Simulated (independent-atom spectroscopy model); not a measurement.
# Nb2InC: what X-rays and electrons would show

What would one expect for Nb2InC? Wanted: its thin-foil X-ray spectrum, its attenuation of X-rays, its X-ray refractive index and its electron mean free paths.

Program: independent-atom spectroscopy model, version 2. Model: independent atoms, textbook formulas over atomic cross sections; no chemical shifts or fine structure; level and line energies, yields and scattering factors come from tables. All values are calculated, but those marked as tabulated.

**1. What is given**

```
formula          : Nb2InC
density          : 8.132 g/cm³ (from a DFT-relaxed cell)
molar mass       : 312.64 g/mol
atoms per volume : 62.7 per nm³
```

| element | atoms (%) | mass (%) |
| --- | --- | --- |
| Nb | 50.0 | 59.4 |
| In | 25.0 | 36.7 |
| C | 25.0 | 3.8 |

**2. EDX spectrum in the electron microscope**

Model: thin-foil X-ray emission: photons = atoms x relativistic binary-encounter-Bethe cross section (averaged denominator) with Coster-Kronig feeding x tabulated yield and branching; no absorption or detector response; main K, L (from Ca) and M (from Gd) lines over 0.5 percent, close pairs merged.

Input values:

```json
{
  "elements": ["Nb", "In", "C"],
  "counts": [2, 1, 1],
  "density": 8.132,
  "beam_energy": 60.0,
  "range_end": 20
}
```

Units: density in g/cm³, beam_energy in keV, range_end in keV.

**3. How far X-rays get**

Model: mass attenuation by the mixture rule over the Elam, Ravel and Sieber tables (photoabsorption, coherent and incoherent scattering); narrow-beam half-value layer.

Input values:

```json
{
  "elements": ["Nb", "In", "C"],
  "counts": [2, 1, 1],
  "density": 8.132,
  "photon_energy": [2.06, 4.67, 7.57, 30, 50, 59.54, 80, 122.1, 200, 511]
}
```

Units: density in g/cm³, photon_energy in keV.

**4. Optical constants in the X-ray range**

Model: refractive index n = 1 - delta + i beta from Henke atomic scattering factors, independent atoms (rough under about 100 eV); 1/e length of the intensity, critical angle sqrt(2 delta) where beta is under 0.3 delta.

Input values:

```json
{
  "elements": ["Nb", "In", "C"],
  "counts": [2, 1, 1],
  "density": 8.132,
  "photon_energy": [75.8, 184.0, 524.9, 676.8, 2293.2, 2984.3, 9251.7, 12398.4, 14600.0, 15600.0]
}
```

Units: density in g/cm³, photon_energy in eV.

**5. Inelastic and elastic paths**

Model: electron mean free paths: inelastic by TPP-2M with the stated gap parameter, elastic and transport from Dirac partial-wave cross sections of free atoms, attenuation length as the inelastic path times 1 - 0.738 albedo.

Input values:

```json
{
  "elements": ["Nb", "In", "C"],
  "counts": [2, 1, 1],
  "density": 8.132,
  "electron_energy": [100.0, 135.0, 200.0, 491.0, 700.0, 1000.0, 1400.0, 2000.0],
  "valence_electrons": 17,
  "tpp_gap_parameter": 0.0
}
```

Units: density in g/cm³, electron_energy in eV, tpp_gap_parameter in eV.

Before running it: what results should come out? Wanted: strongest thin-foil line; free-electron plasmon energy.

As calculated:

```
                               quantity                 value
               strongest thin-foil line   Nb Lα1+2, 2.166 keV
half-value layer at 2.060 and 511.0 keV  8.19e-04 and 9.59 mm
                       δ, β at 15600 eV    5.93e-06, 1.39e-07
                 1/e length at 15600 eV               45.6 μm
                   critical angle there                0.197°
              inelastic path at 1000 eV               1.91 nm
               attenuation length there               1.47 nm
           free-electron plasmon energy               19.2 eV
```

In words: The strongest feature of the thin-foil spectrum is Nb Lα1+2 at 2.166 keV. With 50 % of the atoms, Nb carries 66 % of the listed signal. Absorption leads at 200.0 keV and Compton scattering from 511.0 keV on. β rises between 184.0 and 524.9 eV, so an absorption edge lies between them. At 1000 eV, 95 % of a signal at normal exit comes from the top 4.4 nm (three attenuation lengths). Above that the inelastic path grows about as energy to the power 0.77. With the gap parameter at zero the paths are too short if the compound is an insulator. Bonding is absent from the model, so shifts and fine structure near edges are missing.
